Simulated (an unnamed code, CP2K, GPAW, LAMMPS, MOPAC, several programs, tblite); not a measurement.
# What cheap methods get right for CsI, part 2 of 2

CsI is computed with 11 methods, from the cheapest up to r2SCAN.

Several programs; a static lattice, no spin polarisation. Earlier steps stand in the parts before.

## (6) PBE/SZV (small basis, CP2K 2026.2)

Contents of run.inp:

```
&GLOBAL
 PROJECT run
 RUN_TYPE ENERGY_FORCE
 PRINT_LEVEL LOW
&END GLOBAL
&FORCE_EVAL
 METHOD QS
 STRESS_TENSOR ANALYTICAL
 &DFT
  BASIS_SET_FILE_NAME BASIS_MOLOPT
  POTENTIAL_FILE_NAME GTH_POTENTIALS
  &QS
   EXTRAPOLATION USE_GUESS
  &END QS
  &MGRID
   CUTOFF 350
   REL_CUTOFF 50
  &END MGRID
  &XC
   &XC_FUNCTIONAL PBE
   &END XC_FUNCTIONAL
  &END XC
  &KPOINTS
   SCHEME MONKHORST-PACK 5 5 5
   SYMMETRY F
   FULL_GRID F
  &END KPOINTS
  &SCF
   ADDED_MOS 8
   EPS_SCF 1e-6
   MAX_SCF 80
   &DIAGONALIZATION
   &END DIAGONALIZATION
   &MIXING
    METHOD BROYDEN_MIXING
    ALPHA 0.3
   &END MIXING
   &SMEAR
    METHOD FERMI_DIRAC
    ELECTRONIC_TEMPERATURE [K] 232
   &END SMEAR
   &PRINT
    &ITERATION_INFO
    &END ITERATION_INFO
   &END PRINT
  &END SCF
  &PRINT
   &BAND_STRUCTURE
    FILE_NAME bands.bs
    ADDED_MOS 6
    &KPOINT_SET
     UNITS B_VECTOR
     SPECIAL_POINT 0.00000000 0.00000000 0.00000000
     NPOINTS 0
    &END KPOINT_SET
    &KPOINT_SET
     UNITS B_VECTOR
     SPECIAL_POINT 0.50000000 0.00000000 0.50000000
     NPOINTS 0
    &END KPOINT_SET
    &KPOINT_SET
     UNITS B_VECTOR
     SPECIAL_POINT 0.62500000 0.25000000 0.62500000
     NPOINTS 0
    &END KPOINT_SET
    &KPOINT_SET
     UNITS B_VECTOR
     SPECIAL_POINT 0.37500000 0.37500000 0.75000000
     NPOINTS 0
    &END KPOINT_SET
    &KPOINT_SET
     UNITS B_VECTOR
     SPECIAL_POINT 0.50000000 0.50000000 0.50000000
     NPOINTS 0
    &END KPOINT_SET
    &KPOINT_SET
     UNITS B_VECTOR
     SPECIAL_POINT 0.50000000 0.25000000 0.75000000
     NPOINTS 0
    &END KPOINT_SET
    &KPOINT_SET
     UNITS B_VECTOR
     SPECIAL_POINT 0.25000000 0.00000000 0.00000000
     NPOINTS 0
    &END KPOINT_SET
    &KPOINT_SET
     UNITS B_VECTOR
     SPECIAL_POINT 0.00000000 0.25000000 0.00000000
     NPOINTS 0
    &END KPOINT_SET
    &KPOINT_SET
     UNITS B_VECTOR
     SPECIAL_POINT 0.00000000 0.00000000 0.25000000
     NPOINTS 0
    &END KPOINT_SET
    &KPOINT_SET
     UNITS B_VECTOR
     SPECIAL_POINT 0.25000000 0.25000000 0.00000000
     NPOINTS 0
    &END KPOINT_SET
    &KPOINT_SET
     UNITS B_VECTOR
     SPECIAL_POINT 0.25000000 0.00000000 0.25000000
     NPOINTS 0
    &END KPOINT_SET
    &KPOINT_SET
     UNITS B_VECTOR
     SPECIAL_POINT 0.00000000 0.25000000 0.25000000
     NPOINTS 0
    &END KPOINT_SET
    &KPOINT_SET
     UNITS B_VECTOR
     SPECIAL_POINT 0.25000000 0.25000000 0.25000000
     NPOINTS 0
    &END KPOINT_SET
   &END BAND_STRUCTURE
  &END PRINT
 &END DFT
 &SUBSYS
  &CELL
   A 5.50520420 0.00000000 0.00000000
   B 2.75260210 4.76764669 0.00000000
   C 2.75260210 1.58921556 4.49498041
  &END CELL
  &COORD
   SCALED
   Cs 0.00000000 -0.00000000 -0.00000000
   I 0.50000000 0.50000000 0.50000000
  &END COORD
  &KIND Cs
   BASIS_SET SZV-MOLOPT-SR-GTH
   POTENTIAL GTH-PBE
  &END KIND
  &KIND I
   BASIS_SET SZV-MOLOPT-SR-GTH
   POTENTIAL GTH-PBE
  &END KIND
 &END SUBSYS
 &PRINT
  &STRESS_TENSOR
  &END STRESS_TENSOR
  &FORCES
  &END FORCES
 &END PRINT
&END FORCE_EVAL
```

Run with:

```sh
> cp2k.psmp -i run.inp
```

Standard output, cut to the lines that bear on the results:

```text
[...]
 CP2K| version string:                                       CP2K version 2026.2
[...]
                             - Atoms:                                          2
[...]
                             - Spherical basis functions:                      9
[...]
 Number of electrons:                                                         16
[...]
  *** SCF run converged in    10 steps ***
[...]
  Overlap energy of the core charge distribution:               0.00000000000000
  Self energy of the core charge distribution:                -66.99751304629606
  Core Hamiltonian energy:                                     13.69823155958562
  Hartree energy:                                              27.22337199901344
  Exchange-correlation energy:                                 -5.59792830524082
  Electronic entropic energy:                                  -0.00000000000000
  Fermi energy:                                                 0.11379248734285
  Total energy:                                               -31.67383779293782
  Total energy (extrapolated to T->0):                        -31.67383779293782
[...]
 ENERGY| Total FORCE_EVAL ( QS ) energy [hartree]            -31.673841275518981
[...]
```

Gap 3.18 eV; pressure 1.0 GPa.

Further single points at scaled volumes (the reference cell, shape and fractional coordinates held; logs not shown):

```
volume (Å³/atom)  energy (meV/atom, from the lowest)
           51.91                               105.3
           55.45                                46.6
           58.99                                14.3
           62.53                                 0.5
           66.07                                 0.0
```

A third-order Birch-Murnaghan fit gives V₀ = 64.41 Å³ an atom and B₀ = 9 GPa, with shape and fractional coordinates held.

## (7) coarse PBE (low cutoff and mesh, the unnamed code)

Contents of input.yaml:

```yaml
crystal:
  lattice:
    - [0.0, 3.8927672219, 3.8927672219]
    - [3.8927672219, 0.0, 3.8927672219]
    - [3.8927672219, 3.8927672219, 0.0]
  atoms:
    - { symbol: Cs, position: [0.0, 0.0, 0.0] }
    - { symbol: I, position: [0.5, 0.5, 0.5] }
kpoints:
  mp_grid: { grid: [2, 2, 2] }
  band_path:
    path:
      - [0.0, 0.0, 0.0]
      - [0.5, 0.0, 0.5]
      - [0.625, 0.25, 0.625]
      - [0.375, 0.375, 0.75]
      - [0.5, 0.5, 0.5]
      - [0.5, 0.25, 0.75]
    npoints: 1
hamiltonian:
  xc: pbe
scf:
  occupations: { method: fermi_dirac, width: 0.02 }
  n_extra_bands: 4
output:
  forces: true
  stress: true
  eigenvalues: true
basis:
  ecutwfc: 260
```

Run with:

```sh
> dft run input.yaml --threads 2 --pin off --max-ram 2764MiB --backend cpu --events-out ev --progress --plain --runs-dir out
```

Standard output, cut to the lines that bear on the results:

```text
Warning: basis.ecutwfc = 260 eV is below the records' recommended 420 eV, and the density's cutoff is lower with it unless basis.ecutrho_ratio is high enough to keep the records' density cutoff: compare with a run at a higher cutoff
Warning: RAYON_NUM_THREADS=2 ignored (pool sized by the plan → 2); use --threads N
scf.n_extra_bands = 4 over 13 filled bands (N_el = 26.0): the run solves 17 bands
[...]
Pseudopotentials: kind: paw
Pseudopotential: Cs, paw, valence charge 9, recommended cutoff 420 eV (normal), Cs.paw
[...]
E sigma→0 (E₀):  -13186.185123 eV
Fermi energy:    3.846124 eV
[...]
--- Forces (eV/Å), atoms counted from 1 ---
  atom   1  Cs     0.00000000     0.00000000     0.00000000
  atom   2  I     -0.00000000    -0.00000000     0.00000000
[...]
--- Stress (GPa, compression-positive) ---
        0.349306      -0.000000       0.000000
        0.000000       0.349306      -0.000000
       -0.000000      -0.000000       0.349306
  P = ⅓ Tr σ = 0.3493 GPa (3.493 kbar)
--- Band table (eV) ---
  k-point 0: bands = ["-40.8103", "-40.8103", "-40.8081", "-40.8081", "-40.8081", "-18.0978", "-8.3126", "-4.8924", "-4.8924", "-4.8924", "1.8869", "1.8869", "1.8869", "5.7829", "7.5329", "7.5329", "7.5329"]
[...]
```

Wall time 0.56 s (2 threads of Arm Neoverse V1, shared host); peak memory 0.28 GiB.

Gap 3.90 eV; pressure 0.3 GPa.

Further single points at scaled volumes (the reference cell, shape and fractional coordinates held; logs not shown):

```
volume (Å³/atom)  energy (meV/atom, from the lowest)
           54.27                                23.8
           56.63                                40.3
           58.99                                 0.0
           61.35                                10.4
           63.71                                17.8
           66.07                                24.7
```

No fit is made from these points.

## (8) PBE (plane waves, the unnamed code)

input.yaml: that of step 7 with these lines changed.

```diff
@@ -9,3 +9,3 @@
 kpoints:
-  mp_grid: { grid: [2, 2, 2] }
+  mp_grid: { grid: [6, 6, 6] }
   band_path:
@@ -22,3 +22,3 @@
 scf:
-  occupations: { method: fermi_dirac, width: 0.02 }
+  occupations: { method: fixed }
   n_extra_bands: 4
@@ -28,3 +28 @@
   eigenvalues: true
-basis:
-  ecutwfc: 260
```

Run with:

```sh
> dft run input.yaml --threads 2 --pin off --max-ram 2764MiB --backend cpu --events-out ev --progress --plain --runs-dir out
```

Standard output:

```text
Warning: RAYON_NUM_THREADS=2 ignored (pool sized by the plan → 2); use --threads N
scf.n_extra_bands = 4 over 13 filled bands (N_el = 26.0): the run solves 17 bands
Engine: dft, aarch64-unknown-linux-gnu
[... 2 set-up lines as earlier in the session ...]
Pseudopotential: I, paw, valence charge 17, recommended cutoff 420 eV (normal), I.paw
Functional definition: PBE
  parameter kappa = 0.804
  parameter beta = 0.06672455060314922
  exchange = pbe_x(kappa = kappa, mu = beta*pi^2/3)
  correlation = pbe_c(beta = beta)
Crystal: 2 atoms, lattice volume = 117.979 Å³
Basis set: ecut = 420 eV, 2277 PW (Γ), exchange–correlation on 80×80×80 points (8 copies of the dense FFT grid, shifted against one another)
Bands: 17, of which v1, the nominal top of the filled ones, is band 13 counted from 1 (12 counted from 0)
Symmetry: 48 space group operations
Space group: Fm-3m (ITA 225), of the structure as read, at distance tolerance 4.9e-5 Å
k-points: 16 of 216
Non-local potential: Cs, projectors of the file, l = 0: 3, l = 1: 2, l = 2: 2, l = 3: 2
Non-local potential: I, projectors of the file, l = 0: 2, l = 1: 2, l = 2: 2, l = 3: 2
PAW form: soft (Blöchl's): semilocal exchange-correlation on the pseudo side does not see the compensation charge
PAW one-centre angular grid: Cs, 194 points (default); XC on 64 Gauss nodes
PAW one-centre angular grid: I, 590 points (default); XC on 64 Gauss nodes
Initial density: superposition of atomic densities (neutral atoms: chi_scale 0, normalization atom), corrected by the library's trained network
Initial wavefunctions: pseudopotential atomic-orbital guess
Functional: x = pbe(κ = 0.804, μ = 0.2195149727645171), c = pbe(β = 0.06672455060314922)
SCF iter   1: F=—  HF=-13186.814133 eV  |F-HF|=—  |Δ(HF+E_count)|=         —  Δρ=2.74e-4  dr2=1.15e-4  ethr=1.77e-3  ⟨swp⟩=5.6  Hψ=1256  notcnv=0  defer=29
preconditioner: auto → none  [insulator: Δε(μ)=3.931 eV  Ē_g=10.763 eV  n_scr=14 (ndim 8)  ℏωp=12.8 eV  f_vac=0.188  ε∞_Penn≈2.4]
SCF iter   2: F=—  HF=-13186.814604 eV  |F-HF|=—  |Δ(HF+E_count)|=   4.71e-4  Δρ=1.50e-4  dr2=4.39e-5  ethr=4.44e-7  ⟨swp⟩=3.0  Hψ=761  notcnv=0  defer=30
SCF iter   3: F=—  HF=-13186.814712 eV  |F-HF|=—  |Δ(HF+E_count)|=   1.09e-4  Δρ=1.02e-4  dr2=3.45e-5  ethr=1.69e-7  ⟨swp⟩=3.2  Hψ=571  notcnv=0  defer=30
SCF iter   4: F=—  HF=-13186.814699 eV  |F-HF|=—  |Δ(HF+E_count)|=   1.37e-5  Δρ=2.69e-5  dr2=1.82e-6  ethr=1.33e-7  ⟨swp⟩=2.0  Hψ=384  notcnv=0  defer=30
SCF iter   5: F=—  HF=-13186.814698 eV  |F-HF|=—  |Δ(HF+E_count)|=   2.41e-7  Δρ=9.53e-6  dr2=1.95e-7  ethr=7.00e-9  ⟨swp⟩=2.4  Hψ=435  notcnv=0  defer=30
SCF iter   6: F=-13186.814698 eV  HF=-13186.814698 eV  |F-HF|=5.38e-9  |Δ(HF+E_count)|=   2.33e-9  Δρ=1.87e-6  dr2=5.92e-9  ethr=3.85e-10  ⟨swp⟩=10.6  Hψ=1597  notcnv=0
SCF 1 converged in 6 iterations: F = -13186.814698 eV  dr2 = 5.92e-9
NSCF: frozen V_eff on 6 k-points
SCF converged after 6 iterations
Free energy (F): -13186.814698 eV
Harris-Foulkes:  -13186.814698 eV  (|F-HF|=5.38e-9)
Internal energy: -13186.814698 eV  (E = F + TS)
E sigma→0 (E₀):  -13186.814698 eV
Fermi energy:    1.846773 eV
--- Per-component energies (eV) ---
  E_band       = -480.053422
  E_kinetic    = 331.302761
  E_local      = -2731.739111  (includes V_loc(G=0)·N_el)
  E_nonlocal   = -60.013584
  E_hartree    = 1337.331137
  E_xc         = -302.723325
  E_vxc        = -255.454557  (∫ρ·V_xc dr)
  E_paw        = -9883.823038  (= ΣΔE_a)
  E_vpaw       = -438.813300  (= ΣTr[D̂ρ^β])
  E_aug_tail   = -0.000017  (compensation charges beyond the density's cutoff)
  E_ewald      = -1877.149520
  E_smearing   = -0.000000  (= −TS)
  E_closure    = -0.000000  (closes the sum)
  Σ components = -13186.814698   (vs F -13186.814698, Δ=0.00e0)
--- Forces (eV/Å), atoms counted from 1 ---
  atom   1  Cs    -0.00000000     0.00000000     0.00000000
  atom   2  I      0.00000000    -0.00000000    -0.00000000
  max |Σ_I F_I| component: 8.72e-29 eV/Å
--- Stress (GPa, compression-positive) ---
        0.237350      -0.000000       0.000000
       -0.000000       0.237350       0.000000
       -0.000000       0.000000       0.237350
  P = ⅓ Tr σ = 0.2373 GPa (2.373 kbar)
--- Band table (eV; the first three rows and the last of 16) ---
  k-point 0: bands = ["-40.6991", "-40.6991", "-40.6973", "-40.6973", "-40.6973", "-18.0775", "-8.3453", "-4.8792", "-4.8792", "-4.8792", "1.8468", "1.8468", "1.8468", "5.7722", "7.5249", "7.5249", "7.5249"]
  k-point 1: bands = ["-40.6991", "-40.6991", "-40.6973", "-40.6973", "-40.6973", "-18.0756", "-8.3556", "-4.8801", "-4.8801", "-4.8682", "1.6111", "1.7577", "1.7577", "6.3009", "7.4945", "7.7800", "7.7800"]
  k-point 2: bands = ["-40.6991", "-40.6991", "-40.6973", "-40.6973", "-40.6973", "-18.0717", "-8.3759", "-4.8817", "-4.8817", "-4.8463", "1.2306", "1.5931", "1.5931", "7.2960", "7.8043", "8.4934", "8.4934"]
  k-point 15: bands = ["-40.6991", "-40.6991", "-40.6973", "-40.6973", "-40.6973", "-18.0675", "-8.3303", "-5.0190", "-4.9698", "-4.8817", "1.5026", "1.5884", "1.6830", "6.9085", "8.2993", "8.3542", "8.9119"]
```

Wall time 1.6 s (2 threads of Arm Neoverse V1, shared host); peak memory 0.37 GiB.

Gap 3.93 eV; pressure 0.2 GPa.

An earlier relaxation at this level, not shown, gives 60.58 Å³ an atom.

Further single points at scaled volumes (its own cell, shape and fractional coordinates held; logs not shown):

```
volume (Å³/atom)  energy (meV/atom, from the lowest)
           56.94                                 6.4
           58.76                                 1.5
           60.58                                 0.0
           62.39                                 1.3
           64.21                                 4.9
```

A third-order Birch-Murnaghan fit gives V₀ = 60.60 Å³ an atom and B₀ = 8 GPa, with shape and fractional coordinates held.

## (9) r2SCAN (plane waves, the unnamed code)

input.yaml: that of step 8 with these lines changed.

```diff
@@ -20,3 +20,3 @@
 hamiltonian:
-  xc: pbe
+  xc: r2scan
 scf:
```

Run with:

```sh
> dft run input.yaml --threads 2 --pin off --max-ram 2764MiB --backend cpu --events-out ev --progress --plain --runs-dir out
```

Standard output, cut to the lines that bear on the results:

```text
Warning: RAYON_NUM_THREADS=2 ignored (pool sized by the plan → 2); use --threads N
scf.n_extra_bands = 4 over 13 filled bands (N_el = 26.0): the run solves 17 bands
[...]
[... 1 set-up line as earlier in the session ...]
Pseudopotential: Cs, paw, valence charge 9, recommended cutoff 500 eV (meta_gga), Cs.paw
Pseudopotential: I, paw, valence charge 17, recommended cutoff 500 eV (meta_gga), I.paw
Functional definition: r2SCAN
[...]
Crystal: 2 atoms, lattice volume = 117.979 Å³
[...]
  atom   2  I      0.00000000     0.00000000    -0.00000000
[...]
--- Stress (GPa, compression-positive) ---
        0.008368       0.000000      -0.000000
       -0.000000       0.008368       0.000000
        0.000000      -0.000000       0.008368
  P = ⅓ Tr σ = 0.0084 GPa (0.084 kbar)
--- Band table (eV; the first three rows and the last of 16) ---
  k-point 0: bands = ["-41.8811", "-41.8811", "-41.8786", "-41.8786", "-41.8786", "-18.9345", "-8.9692", "-5.3745", "-5.3745", "-5.3745", "1.5146", "1.5146", "1.5146", "5.9927", "7.6891", "7.6891", "7.6891"]
[...]
```

Run time: 4.4 s. Hardware: 2 threads of Arm Neoverse V1, shared host; peak memory 0.75 GiB.

Gap 4.48 eV; pressure 0.0 GPa.

An earlier relaxation at this level, not shown, gives 58.99 Å³ an atom.

Further single points at scaled volumes (its own cell, shape and fractional coordinates held; logs not shown):

```
volume (Å³/atom)  energy (meV/atom, from the lowest)
           55.45                                 7.4
           57.22                                 1.8
           58.99                                 0.0
           60.76                                 1.4
           62.53                                 5.5
```

A third-order Birch-Murnaghan fit gives V₀ = 59.04 Å³ an atom and B₀ = 10 GPa, with shape and fractional coordinates held.

## (10) GFN1-xTB (tblite): no result

Contents of run.py:

```python
import json
from ase import Atoms
from ase.build import make_supercell
from ase.units import Bohr, GPa, Hartree
from tblite.interface import Calculator

atoms = Atoms(['Cs', 'I'],
              cell=[[-0.0, 3.892767, 3.892767], [3.892767, -0.0, 3.892767], [3.892767, 3.892767, -0.0]],
              scaled_positions=[[0.0, -0.0, -0.0], [0.5, 0.5, 0.5]],
              pbc=True)
cluster = make_supercell(atoms, [[-1, 1, 1], [1, -1, 1], [1, 1, -1]])
calc = Calculator('GFN1-xTB', cluster.numbers, cluster.positions / Bohr, lattice=cluster.cell[:] / Bohr, periodic=cluster.pbc)
calc.set('temperature', 0.02 / Hartree)
calc.set('max-iter', 150)
res = calc.singlepoint()
levels = res.get('orbital-energies') * Hartree
nv = round(res.get('orbital-occupations').sum() / 2)
cells = len(cluster) // len(atoms)
out = {'energy_per_cell': res.get('energy') * Hartree / cells, 'homo': levels[nv - 1], 'lumo': levels[nv],
       'stress': (-res.get('virial') * Hartree / cluster.get_volume() / GPa).tolist(), 'charges': res.get('charges')[:len(atoms)].tolist(), 'electrons': 2 * nv / cells}
json.dump(out, open('results.json', 'w'))
for key, value in out.items():
    print(key, value)
```

Run with:

```sh
> python run.py
```

Standard output:

```text
[... start of the log left out ...]
    123     -17.44990589565  -4.1867485E-02   4.9855696E-02
    124     -17.43031372577   1.9592170E-02   5.9221274E-02
    125     -17.39086480685   3.9448919E-02   6.2985881E-02
    126     -17.39568192509  -4.8171182E-03   6.6986922E-02
    127     -17.41743162923  -2.1749704E-02   6.6368870E-02
    128     -17.44950716782  -3.2075539E-02   9.5668930E-03
    129     -17.43630122741   1.3205940E-02   2.9162408E-02
    130     -17.05721099078   3.7909024E-01   2.0958661E-01
    131     -17.35766507834  -3.0045409E-01   1.1466916E-01
    132     -17.40721483690  -4.9549759E-02   6.9302333E-02
    133     -17.45071788879  -4.3503052E-02   1.5268666E-02
    134     -17.44220605859   8.5118302E-03   4.0358312E-02
    135     -17.43308853377   9.1175248E-03   4.8051933E-02
    136     -17.16072095420   2.7236758E-01   1.8036023E-01
    137     -17.36931612792  -2.0859517E-01   1.0290174E-01
    138     -17.42169291378  -5.2376786E-02   6.1449759E-02
    139     -17.44990343058  -2.8210517E-02   1.4558941E-02
    140     -17.43820848480   1.1694946E-02   3.3804060E-02
    141     -17.06516653354   3.7304195E-01   2.0878035E-01
    142     -17.36181414708  -2.9664761E-01   1.1199037E-01
    143     -17.40919187232  -4.7377725E-02   6.8136308E-02
    144     -17.45072159504  -4.1529723E-02   1.4591305E-02
    145     -17.44681212243   3.9094726E-03   3.0502486E-02
    146     -17.43677660748   1.0035515E-02   4.2966188E-02
    147     -17.11579038935   3.2098622E-01   1.9516734E-01
    148     -17.36661211133  -2.5082172E-01   1.0655469E-01
    149     -17.41615874866  -4.9546637E-02   6.4587400E-02
    150     -17.45169026715  -3.5531518E-02   3.5384063E-03
------------------------------------------------------------

tblite.exceptions.TBLiteRuntimeError: SCF not converged in 150 cycles
```

The run did not converge.

## (11) The ladder

Run the same way but not shown above: PM6, PM7, GFN2-xTB (tblite), GLLB-SC.

Gap and time are those of the single point on the reference cell; the volume comes from each method's relaxation, or else from its energy curve; the modulus is at fixed shape. Times are rough (shared host). GLLB-SC's gap includes its derivative discontinuity.

```
           method                 kind  gap (eV)  volume (Å³/atom)  B₀ (GPa)  atoms computed  CPU time
       ffield.eim          force field         –             53.18        79               2         –
              PM6       semi-empirical         –                 –         –               8         –
              PM7       semi-empirical      9.52                 –         –               8         –
GFN2-xTB (tblite)        tight binding      6.18                 –         –               8         –
         PBE/DZVP          small basis      3.89             60.81         9               2         –
  PBE/single-zeta          small basis      3.85                 –         –               2         –
          PBE/SZV          small basis      3.18             64.41         9               2         –
       coarse PBE  low cutoff and mesh      3.90                 –         –               2    0.93 s
          GLLB-SC      model potential      7.56                 –         –               2         –
              PBE          plane waves      3.93             60.58         8               2     3.1 s
           r2SCAN          plane waves      4.48             58.99        10               2     8.4 s
```

## (12) Results

The summary covers parts 1 to 2.

| quantity | value |
| --- | --- |
| r2SCAN | gap 4.48 eV, 58.99 Å³/atom, B₀ 10 GPa |
| gap: nearest and farthest of the other methods | PBE/DZVP, coarse PBE (about 0.59 eV off); PM7 (+5.04 eV) |
| volume: nearest and farthest of the other methods | PBE/DZVP (+3.1 %), ffield.eim (-9.8 %) |
| bulk modulus: nearest and farthest of the other methods | PBE/SZV (-6 %), ffield.eim (+724 %) |

For the gap (full PBE left aside), PBE/DZVP, coarse PBE tie for nearest to r2SCAN; PM7 is farthest. For the volume, of the 3 methods compared (full PBE left aside), PBE/DZVP comes nearest to r2SCAN and ffield.eim is farthest. For the bulk modulus, of the 3 methods compared (full PBE left aside), PBE/SZV comes nearest to r2SCAN and ffield.eim is farthest. A minimal basis or a coarse cutoff and mesh shifts results by its own error, so closeness to r2SCAN can be chance. Cluster runs see only the k-points that fold onto the zone centre, so their gaps can miss the band edges. GLLB-SC is compared with its derivative discontinuity added. PM6 ended in an unphysical state and is left out of the comparison. No volume is given for PM7, GFN2-xTB (tblite), PBE/single-zeta, coarse PBE, which can hide a larger miss. r2SCAN is a yardstick, not the truth: it usually gives gaps below the measured ones. Spin-orbit coupling is left out throughout.
